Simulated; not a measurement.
# Ge2Sb2Te5 (Cm): relaxation of cell and atoms with PBE

Aim: the relaxation of cell and atoms of Ge2Sb2Te5 with PBE.

All numbers are computed with an electronic-structure code; they aren't measurements. Logs are shortened: lines on timing, memory, paths and dates and some standing lists are left out, and cuts for length are marked.

## (1) Starting point

It takes space group Cm (No. 8, monoclinic). The conventional cell has a = 13.678 Å, b = 6.132 Å, c = 9.672 Å, α = 90.00°, β = 134.93°, γ = 90.00°. Te (site symmetry m) is surrounded by 2 Ge at 2.85 to 3.19 Å and 3 Sb at 3.07 to 3.14 Å. Te (site symmetry m) is surrounded by 2 Sb at 2.95 to 3.20 Å and 3 Ge at 3.07 to 3.08 Å. Te (site symmetry m) is surrounded by 3 Ge at 2.82 to 3.07 Å and 2 Sb at 3.14 to 3.19 Å. Around Te (site symmetry m) lie 2 Ge at 2.95 to 3.00 Å and 2 Sb at 3.02 to 3.06 Å. Te (site symmetry m) is surrounded by 3 Sb at 2.98 to 3.07 Å and 2 Ge at 3.05 to 3.20 Å. Around Sb (site symmetry m) lie 6 Te at 2.95 to 3.19 Å. Around Sb (site symmetry m) lie 6 Te at 2.98 to 3.20 Å. Ge (site symmetry m) has 6 Te at 2.82 to 3.19 Å as nearest neighbours.

The cell comes from a database or a generator and needn't be the stable form of this composition.

## (2) Relaxation of cell and atoms, PBE, target pressure 30 GPa, at which the enthalpy is minimised

The input, input.yaml:

```yaml
crystal:
  lattice:
    - [6.839136, -3.066006, 0.0]
    - [6.839136, 3.066006, 0.0]
    - [-6.830977, 0.0, 6.847609]
  atoms:
    - { symbol: Te, position: [0.594702, 0.594702, 0.386433] }
    - { symbol: Te, position: [0.795288, 0.795288, 0.196112] }
    - { symbol: Te, position: [0.008324, 0.008324, 0.006435] }
    - { symbol: Te, position: [0.206519, 0.206519, 0.809803] }
    - { symbol: Te, position: [0.399959, 0.399959, 0.597118] }
    - { symbol: Sb, position: [0.901708, 0.901708, 0.587873] }
    - { symbol: Sb, position: [0.11187, 0.11187, 0.417352] }
    - { symbol: Ge, position: [0.284287, 0.284287, 0.18783] }
    - { symbol: Ge, position: [0.497343, 0.497343, 0.011044] }
hamiltonian:
  xc: pbe
  pseudopotentials: { kind: paw }
kpoints:
  mp_grid: { grid: [4, 4, 3] }
scf:
  occupations: { method: fermi_dirac, width: 0.05 }
output:
  forces: true
  stress: true
  eigenvalues: true
relax:
  f_tol: 0.01
  max_steps: 40
  cell: { stress_tol: 0.05, p_target: 30.0 }
```

Potentials or basis: built-in PAW.

Command:

```
> dft run input.yaml --threads 4 --pin off --max-ram 11264MiB --backend cpu --events-out ev --progress --plain --runs-dir out
```

Log:

```text
Warning: RAYON_NUM_THREADS=4 ignored (pool sized by the plan → 4); use --threads N
Engine: dft, aarch64-unknown-linux-gnu
Pseudopotentials: kind: paw
Pseudopotential: Te, paw, valence charge 16, recommended cutoff 420 eV (normal), Te.paw
Pseudopotential: Sb, paw, valence charge 15, recommended cutoff 420 eV (normal), Sb.paw
Pseudopotential: Ge, paw, valence charge 14, recommended cutoff 420 eV (normal), Ge.paw
Functional definition: PBE
  parameter kappa = 0.804
  parameter beta = 0.06672455060314922
  exchange = pbe_x(kappa = kappa, mu = beta*pi^2/3)
  correlation = pbe_c(beta = beta)
Crystal: 9 atoms, lattice volume = 287.173 Å³
Basis set: ecut = 420 eV, 5631 PW (Γ), exchange–correlation on 108×108×144 points (8 copies of the dense FFT grid, shifted against one another)
Bands: 83, of which v1, the nominal top of the filled ones, is band 69 counted from 1 (68 counted from 0)
Symmetry: 2 space group operations
Space group: Cm (ITA 8), of the structure as read, at distance tolerance 6.6e-5 Å
k-points: 17 of 48 (time reversal used)
Non-local potential: Te, projectors of the file, l = 0: 2, l = 1: 2, l = 2: 2, l = 3: 2
Non-local potential: Sb, projectors of the file, l = 0: 2, l = 1: 2, l = 2: 2, l = 3: 2
Non-local potential: Ge, projectors of the file, l = 0: 2, l = 1: 2, l = 2: 3, l = 3: 1
PAW form: soft (Blöchl's): semilocal exchange-correlation on the pseudo side does not see the compensation charge
PAW one-centre angular grid: Te, 590 points (default); XC on 64 Gauss nodes
PAW one-centre angular grid: Sb, 590 points (default); XC on 64 Gauss nodes
PAW one-centre angular grid: Ge, 590 points (default); XC on 64 Gauss nodes
Initial density: superposition of atomic densities (neutral atoms: chi_scale 0, normalization atom), corrected by the library's trained network
Initial wavefunctions: pseudopotential atomic-orbital guess
Functional: x = pbe(κ = 0.804, μ = 0.2195149727645171), c = pbe(β = 0.06672455060314922)
SCF iter   1: F=—  HF=-56459.302048 eV  |F-HF|=—  |Δ(HF+E_count)|=         —  Δρ=1.68e-3  dr2=2.15e-2  ethr=1.77e-3  ⟨swp⟩=6.3  Hψ=5347  notcnv=0  defer=17
preconditioner: auto → Kerker (q_TF=auto, 2.415 Å⁻¹)  [metal: Δε(μ)=0.090 eV  Ē_g=8.195 eV  σ=0.050 eV  W_gap=0.42  n_scr=62 (ndim 8)  ℏωp=15.2 eV  f_vac=0.052  D(μ)=1.07/eV (n_scr^D=0)]
SCF iter   2: F=—  HF=-56459.294984 eV  |F-HF|=—  |Δ(HF+E_count)|=   7.06e-3  Δρ=9.90e-4  dr2=7.53e-3  ethr=1.56e-5  ⟨swp⟩=2.5  Hψ=2623  notcnv=0  defer=49
SCF iter   3: F=—  HF=-56459.294233 eV  |F-HF|=—  |Δ(HF+E_count)|=   7.51e-4  Δρ=3.49e-4  dr2=4.73e-4  ethr=5.46e-6  ⟨swp⟩=3.0  Hψ=2507  notcnv=0  defer=49
SCF iter   4: F=—  HF=-56459.294036 eV  |F-HF|=—  |Δ(HF+E_count)|=   1.97e-4  Δρ=1.63e-4  dr2=1.26e-4  ethr=3.43e-7  ⟨swp⟩=2.0  Hψ=2063  notcnv=0  defer=49
SCF iter   5: F=—  HF=-56459.294030 eV  |F-HF|=—  |Δ(HF+E_count)|=   6.46e-6  Δρ=7.33e-5  dr2=3.00e-5  ethr=9.15e-8  ⟨swp⟩=2.0  Hψ=2495  notcnv=0  defer=49
SCF iter   6: F=—  HF=-56459.294094 eV  |F-HF|=—  |Δ(HF+E_count)|=   6.42e-5  Δρ=3.98e-5  dr2=1.01e-5  ethr=2.18e-8  ⟨swp⟩=2.0  Hψ=1899  notcnv=0  defer=49
SCF iter   7: F=—  HF=-56459.294095 eV  |F-HF|=—  |Δ(HF+E_count)|=   8.86e-7  Δρ=1.37e-5  dr2=2.48e-6  ethr=7.29e-9  ⟨swp⟩=2.0  Hψ=1900  notcnv=0  defer=49
SCF iter   8: F=—  HF=-56459.294096 eV  |F-HF|=—  |Δ(HF+E_count)|=   1.06e-6  Δρ=7.45e-6  dr2=5.06e-7  ethr=1.79e-9  ⟨swp⟩=2.0  Hψ=1664  notcnv=0  defer=49
SCF iter   9: F=-56459.294096 eV  HF=-56459.294096 eV  |F-HF|=7.05e-9  |Δ(HF+E_count)|=   2.63e-7  Δρ=3.36e-6  dr2=7.13e-8  ethr=7.25e-11  ⟨swp⟩=9.9  Hψ=6979  notcnv=0
SCF 1 converged in 9 iterations: F = -56459.294096 eV  dr2 = 7.13e-8
[... 307 lines left out ...]
SCF iter   2: F=—  HF=-56452.346003 eV  |F-HF|=—  |Δ(HF+E_count)|=   3.06e-5  Δρ=1.42e-4  dr2=9.65e-6  ethr=9.30e-9  ⟨swp⟩=2.0  Hψ=2591  notcnv=0
SCF iter   3: F=—  HF=-56452.345989 eV  |F-HF|=—  |Δ(HF+E_count)|=   1.43e-5  Δρ=4.60e-5  dr2=1.31e-6  ethr=6.99e-9  ⟨swp⟩=2.1  Hψ=2038  notcnv=0
SCF iter   4: F=—  HF=-56452.345990 eV  |F-HF|=—  |Δ(HF+E_count)|=   4.57e-7  Δρ=9.66e-6  dr2=1.30e-7  ethr=9.53e-10  ⟨swp⟩=2.0  Hψ=1993  notcnv=0
SCF iter   5: F=—  HF=-56452.345990 eV  |F-HF|=—  |Δ(HF+E_count)|=   3.68e-8  Δρ=2.36e-6  dr2=5.72e-9  ethr=9.42e-11  ⟨swp⟩=2.0  Hψ=1993  notcnv=0
SCF iter   6: F=—  HF=-56452.345990 eV  |F-HF|=—  |Δ(HF+E_count)|=   6.40e-9  Δρ=3.70e-7  dr2=2.62e-10  ethr=4.14e-12  ⟨swp⟩=2.0  Hψ=1997  notcnv=0
SCF iter   7: F=-56452.345990 eV  HF=-56452.345990 eV  |F-HF|=4.37e-11  |Δ(HF+E_count)|=    0.00e0  Δρ=7.07e-8  dr2=1.95e-11  ethr=1.00e-12  ⟨swp⟩=4.6  Hψ=4566  notcnv=0
SCF 26 converged in 7 iterations: F = -56452.345990 eV  dr2 = 1.95e-11
relax step  26: F+E_penalty+E_count = -56452.34598953 eV  Δ(F+E_penalty+E_count) = +1.276e-2 eV  max|allowed force component| = 4.359e-3 eV/Å  Δτ_max = 0.0000 Å  P = +29.994 GPa  Ω = 184.985 Å³  stress off target by 2.70e-2 GPa  SCF on the basis re-selected at this cell (its energy is not comparable with the rows above)  (7 SCF iters)
basis re-selected at this cell: Δ(F+E_penalty+E_count) = +1.276e-2 eV, ΔP = -0.020 GPa vs the last step (what re-selecting the basis moved, of the pressure what is left beyond the Pulay correction that the steps carried, after the strain that the cell walked since its last selection, with what the two solves' SCF thresholds leave and, on support functions, any second-order correction that the steps lacked; it is no measure of the basis error at this ecutwfc). The dense FFT grid was sized anew with the basis: this SCF ran on 45×45×60 points, the steps before it on 54×54×72, so part of this shift can come from that change (see relax.cell in the input reference). This SCF's stress stands 2.70e-2 GPa from its target on what of the cell is left free (relax.cell.stress_tol is 5.00e-2 GPa) and its largest allowed force component is 4.36e-3 eV/Å (relax.f_tol is 1.00e-2 eV/Å): within both
SCF converged after 7 iterations
Free energy (F): -56452.345990 eV
Harris-Foulkes:  -56452.345990 eV  (|F-HF|=4.37e-11)
Internal energy: -56452.310753 eV  (E = F + TS)
E sigma→0 (E₀):  -56452.328371 eV
Entropy (-TS):   -0.035236 eV (-3.915 meV/atom)
Fermi energy:    15.767914 eV
--- Per-component energies (eV) ---
  E_band       = -1105.910321
  E_kinetic    = 1579.365622
  E_local      = -10655.651375  (includes V_loc(G=0)·N_el)
  E_nonlocal   = 6.983764
  E_hartree    = 6165.921733
  E_xc         = -1070.399866
  E_vxc        = -870.363726  (∫ρ·V_xc dr)
  E_paw        = -36494.211401  (= ΣΔE_a)
  E_vpaw       = -3498.087819  (= ΣTr[D̂ρ^β])
  E_aug_tail   = -0.000341  (compensation charges beyond the density's cutoff)
  E_ewald      = -15984.318890
  E_smearing   = -0.035236  (= −TS)
  E_closure    = -0.000000  (closes the sum)
  Σ components = -56452.345990   (vs F -56452.345990, Δ=0.00e0)
--- Forces (eV/Å), atoms counted from 1 ---
  atom   1  Te     0.00029470     0.00000000     0.00403421
  atom   2  Te     0.00393452     0.00000000     0.00166988
  atom   3  Te    -0.00258211     0.00000000    -0.00362669
  atom   4  Te    -0.00208970     0.00000000    -0.00229476
  atom   5  Te     0.00435894     0.00000000     0.00330164
  atom   6  Sb    -0.00019199     0.00000000    -0.00077511
  atom   7  Sb    -0.00383579     0.00000000    -0.00155110
  atom   8  Ge    -0.00101700     0.00000000    -0.00224938
  atom   9  Ge     0.00112881     0.00000000     0.00149088
  max |Σ_I F_I| component: 4.29e-7 eV/Å
--- Stress (GPa, compression-positive) ---
       30.015457       0.000000      -0.012428
        0.000000      29.972978       0.000000
       -0.012428       0.000000      29.993439
  P = ⅓ Tr σ = 29.9940 GPa (299.940 kbar)
--- Band table (eV; the first three rows and the last of 17) ---
  k-point 0: bands = ["-22.1474", "-22.1093", "-22.0786", "-22.0697", "-22.0653", "-22.0640", "-22.0526", "-22.0301", "-22.0255", "-22.0126", "-21.9081", "-21.9001", "-21.8874", "-21.8515", "-21.8434", "-21.8255", "-21.8220", "-21.8074", "-21.8016", "-21.7991", "-21.7895", "-21.7860", "-21.7841", "-21.7748", "-21.7726", "-13.8812", "-13.8454", "-13.8305", "-13.7945", "-13.7866", "-13.7061", "-13.6906", "-13.6624", "-13.6571", "-13.6471", "-9.1312", "-9.1204", "-9.1198", "-9.1158", "-9.1134", "-9.1078", "-9.0942", "-9.0920", "-9.0827", "-9.0712", "-0.2807", "2.7324", "3.3179", "3.9325", "4.2224", "5.4405", "6.1911", "7.2065", "7.6557", "9.3945", "9.6424", "9.6791", "9.8013", "9.8808", "9.9915", "10.3162", "10.4884", "14.5311", "14.6145", "14.8492", "14.9864", "15.2766", "15.3295", "15.6362", "16.1607", "16.2837", "16.3734", "17.6111", "17.9975", "18.1037", "18.1185", "20.3850", "20.5383", "20.6495", "20.7279", "20.8766", "21.0293", "21.3689"]
  k-point 1: bands = ["-22.1468", "-22.1094", "-22.0787", "-22.0698", "-22.0651", "-22.0642", "-22.0531", "-22.0300", "-22.0254", "-22.0127", "-21.9082", "-21.9001", "-21.8871", "-21.8515", "-21.8434", "-21.8256", "-21.8221", "-21.8075", "-21.8018", "-21.7995", "-21.7890", "-21.7859", "-21.7841", "-21.7749", "-21.7723", "-13.8811", "-13.8454", "-13.8305", "-13.7945", "-13.7866", "-13.7062", "-13.6906", "-13.6624", "-13.6572", "-13.6471", "-9.1312", "-9.1204", "-9.1197", "-9.1158", "-9.1134", "-9.1078", "-9.0942", "-9.0920", "-9.0826", "-9.0711", "0.1378", "1.3816", "3.4972", "4.1818", "4.7605", "5.0961", "6.7947", "7.0612", "8.0043", "8.7968", "9.1317", "9.2121", "10.0307", "10.9077", "11.2859", "11.8315", "11.9807", "12.1507", "12.3224", "12.9287", "14.3145", "14.7416", "14.9021", "15.6236", "15.9779", "16.8541", "17.3510", "17.6841", "18.3684", "18.4196", "18.9404", "19.1302", "19.5836", "19.6976", "20.5201", "21.0003", "21.0632", "21.2564"]
  k-point 2: bands = ["-22.1479", "-22.1092", "-22.0788", "-22.0711", "-22.0651", "-22.0641", "-22.0531", "-22.0303", "-22.0255", "-22.0124", "-21.9083", "-21.9002", "-21.8873", "-21.8502", "-21.8430", "-21.8245", "-21.8215", "-21.8082", "-21.8018", "-21.7979", "-21.7886", "-21.7878", "-21.7842", "-21.7742", "-21.7727", "-13.8899", "-13.8482", "-13.8329", "-13.7943", "-13.7858", "-13.7115", "-13.6910", "-13.6641", "-13.6486", "-13.6338", "-9.1311", "-9.1221", "-9.1189", "-9.1142", "-9.1105", "-9.1077", "-9.0976", "-9.0913", "-9.0817", "-9.0719", "0.1986", "2.7460", "3.0906", "3.6747", "4.3084", "5.0088", "5.8029", "6.2132", "6.4805", "8.3893", "10.0543", "10.1952", "10.5965", "11.6081", "11.9009", "12.1859", "12.3444", "12.6438", "13.6829", "13.8081", "14.0231", "14.3701", "14.5987", "15.1236", "15.4590", "17.0946", "17.3191", "17.7013", "18.2505", "18.5468", "19.6130", "19.8118", "19.9477", "20.1635", "20.5275", "20.7175", "21.3844", "21.5961"]
  k-point 16: bands = ["-22.1468", "-22.1094", "-22.0789", "-22.0697", "-22.0652", "-22.0641", "-22.0528", "-22.0300", "-22.0254", "-22.0131", "-21.9079", "-21.9001", "-21.8872", "-21.8524", "-21.8446", "-21.8248", "-21.8220", "-21.8071", "-21.8007", "-21.7992", "-21.7893", "-21.7860", "-21.7841", "-21.7749", "-21.7725", "-13.8811", "-13.8453", "-13.8305", "-13.7944", "-13.7864", "-13.7063", "-13.6904", "-13.6624", "-13.6573", "-13.6471", "-9.1305", "-9.1217", "-9.1213", "-9.1173", "-9.1140", "-9.1066", "-9.0932", "-9.0902", "-9.0829", "-9.0706", "0.5873", "1.1188", "2.8952", "3.6653", "4.5225", "5.7209", "6.5675", "7.4257", "8.2401", "9.2116", "9.5052", "9.8162", "10.7033", "10.7838", "11.3818", "11.6437", "11.8122", "12.5610", "12.7888", "13.5299", "13.7956", "14.1442", "14.4186", "14.7051", "15.5487", "15.9852", "16.4477", "16.9857", "17.3747", "17.3794", "18.5896", "18.6736", "19.9956", "20.1737", "20.6186", "20.6874", "21.2758", "21.8789"]
--- Relaxed structure (25 steps of the walk, 23 accepted, 1 SCFs on fresh bases) ---
  F+E_penalty+E_count = -56452.34598953 eV   max|allowed force component| = 4.359e-3 eV/Å   (the final SCF, on the basis selected at the relaxed cell)
  cell:  # Å, volume = 184.9850 Å³
    - [5.956321020275564, -2.5143250516746978, 0.09230295805721844]
    - [5.956321020275564, 2.5143250516746978, 0.09230295805721844]
    - [-5.856797894909485, 0.0, 6.08523464567524]
  atoms:
    - { symbol: Te, position: [0.529714976448741, 0.529714976448741, 0.4118809029960589] }
    - { symbol: Te, position: [0.8490493583180223, 0.8490493583180223, 0.21270944407684006] }
    - { symbol: Te, position: [-0.10983156995068988, -0.10983156995068988, -0.08678611293571578] }
    - { symbol: Te, position: [0.20865761260952875, 0.20865761260952875, 0.7640995456289741] }
    - { symbol: Te, position: [0.5291617918155895, 0.5291617918155895, 0.7648833076765119] }
    - { symbol: Sb, position: [0.8603007588720921, 0.8603007588720921, 0.5529651369959762] }
    - { symbol: Sb, position: [0.1932795661033381, 0.1932795661033381, 0.40177991617166914] }
    - { symbol: Ge, position: [0.2105446119187736, 0.2105446119187736, 0.09225807516278473] }
    - { symbol: Ge, position: [0.529122893864605, 0.529122893864605, 0.08620978422690108] }
```

It took 4.4 min on 4 threads of Arm Neoverse V2, shared host; peak memory 1.1 GiB.

Results:

```yaml
Free_energy: -56452.3460 eV
Relaxed_volume: 20.55 Å³/atom
Relaxed_cell: a = 6.466 Å, b = 6.466 Å, c = 8.446 Å, α = 128.94°, β = 128.94°, γ = 45.77°
Space_group_after_relaxing_to_0.05_Å: Cm (No. 8)
Energy_change_on_relaxing_the_enthalpy_is_what_falls: +772.0 meV/atom
Ionic_steps: 24
Pressure_after_relaxing: 30.0 GPa
Largest_force_after_relaxing: 0.005 eV/Å
Band_gap_on_the_k_mesh: none (metal or under the smearing width)
```

Forces in eV/Å, atoms in the order of the input:
```
Te   0.000  0.000  0.004
Te   0.004  0.000  0.002
Te  -0.003  0.000 -0.004
Te  -0.002  0.000 -0.002
Te   0.004  0.000  0.003
Sb   0.000  0.000 -0.001
Sb  -0.004  0.000 -0.002
Ge  -0.001  0.000 -0.002
Ge   0.001  0.000  0.001
```

The path:
```csv
step,energy change (eV),largest force (eV/Å),volume (Å³)
1,0.0000,0.1584,287.17
2,0.9314,0.9438,247.30
3,3.9689,1.3524,212.09
4,5.4300,0.6967,199.68
5,5.9572,0.2976,195.18
6,6.0680,0.2298,194.10
7,6.2668,0.1600,192.75
8,6.6113,0.3894,190.21
9,6.8973,0.4757,187.64
10,7.0956,0.5259,185.69
11,7.2024,0.4765,185.03
12,6.8191,0.3946,186.49
13,6.8658,0.4337,186.02
14,7.0159,0.2504,184.90
15,7.0673,0.2584,184.43
16,6.9146,0.1084,185.14
17,6.9339,0.0537,185.01
18,6.9548,0.0646,184.90
19,6.9262,0.0384,185.04
20,6.9275,0.0447,185.03
21,6.9458,0.0146,184.93
22,6.9246,0.0136,185.04
23,6.9354,0.0051,184.98
24,6.9481,0.0055,184.98
```

Final structure:
```yaml
crystal:
  lattice:
    - [5.95632, -2.51433, 0.09230]
    - [5.95632, 2.51433, 0.09230]
    - [-5.85680, 0.00000, 6.08523]
  atoms:
    - { symbol: Te, position: [0.52971, 0.52971, 0.41188] }
    - { symbol: Te, position: [0.84905, 0.84905, 0.21271] }
    - { symbol: Te, position: [0.89017, 0.89017, 0.91321] }
    - { symbol: Te, position: [0.20866, 0.20866, 0.76410] }
    - { symbol: Te, position: [0.52916, 0.52916, 0.76488] }
    - { symbol: Sb, position: [0.86030, 0.86030, 0.55297] }
    - { symbol: Sb, position: [0.19328, 0.19328, 0.40178] }
    - { symbol: Ge, position: [0.21054, 0.21054, 0.09226] }
    - { symbol: Ge, position: [0.52912, 0.52912, 0.08621] }
```

Caveat: the volume moved by over 15 %; the plane-wave basis is chosen anew once the cell has moved, so the energies of steps on either side of that aren't comparable. Spin-orbit coupling is left out, which matters for the levels of Sb, Te.
